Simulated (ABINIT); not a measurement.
The system is InSnTe2.

```
Te Sn In
1.0
     2.23243    1.28889    7.22834
    -2.23243    1.28889    7.22834
     0.00000   -2.57779    7.22834
Te Sn In
2 1 1
Direct
  0.25088 0.25088 0.25088
  0.74912 0.74912 0.74912
  0.50000 0.50000 0.50000
  0.00000 0.00000 0.00000
```

The cell comes from a database or a generator and needn't be the stable form of this composition.

```yaml
Program: ABINIT 10.8.3 (patched build)
Task: relaxation of cell and atoms
Functional: LDA
Potentials_or_basis: JTH PAW LDA v2.0
Cutoff: 599 eV
k_mesh: 6 × 6 × 6
Occupations: fermi-dirac, width 0.05 eV
Spin: no spin polarisation
```

At the start: pressure -2.8 GPa; volume 31.20 Å³/atom.

Question: Where does the relaxation end?

Answer: Over 13 steps the energy falls by 17.9 meV/atom and the volume is 29.33 Å³/atom (-6.0 %); space group R-3m (No. 166, to 0.05 Å).

The path:
| step | energy change (eV) | largest force (eV/Å) | pressure (GPa) | volume (Å³) |
| --- | --- | --- | --- | --- |
| 1 | 0.0000 | 0.0406 | -2.78 | 124.79 |
| 2 | -0.0174 | 0.0325 | -2.45 | 123.73 |
| 3 | -0.0697 | 0.0261 | 0.32 | 116.49 |
| 4 | -0.0704 | 0.0181 | -0.02 | 117.26 |
| 5 | -0.0705 | 0.0172 | 0.00 | 117.22 |
| 6 | -0.0710 | 0.0015 | 0.11 | 116.95 |
| 7 | -0.0712 | 0.0149 | 0.12 | 116.92 |
| 8 | -0.0714 | 0.0296 | 0.05 | 117.06 |
| 9 | -0.0715 | 0.0313 | 0.01 | 117.16 |
| 10 | -0.0715 | 0.0295 | -0.03 | 117.24 |
| 11 | -0.0716 | 0.0233 | -0.07 | 117.33 |
| 12 | -0.0717 | 0.0120 | -0.08 | 117.37 |
| 13 | -0.0717 | 0.0018 | -0.05 | 117.30 |

Final structure:
```xyz
4
Lattice="2.2027 1.2717 6.9795 -2.2027 1.2717 6.9795 0.0000 -2.5434 6.9795" Properties=species:S:1:pos:R:3 pbc="T T T"
Te    0.0000    0.0000    5.2518
Te    0.0000    0.0000   15.6868
Sn    0.0000    0.0000   10.4693
In    0.0000    0.0000    0.0000
```

Run time: the LDA cell relaxation behind this (4 atoms in its input) took 7.9 min on 4 MPI ranks of AMD EPYC 9R45 (Zen 5). Launch command: `mpirun --bind-to none -np 4 abinit run.abi > log 2>&1`. The host was shared with other jobs.
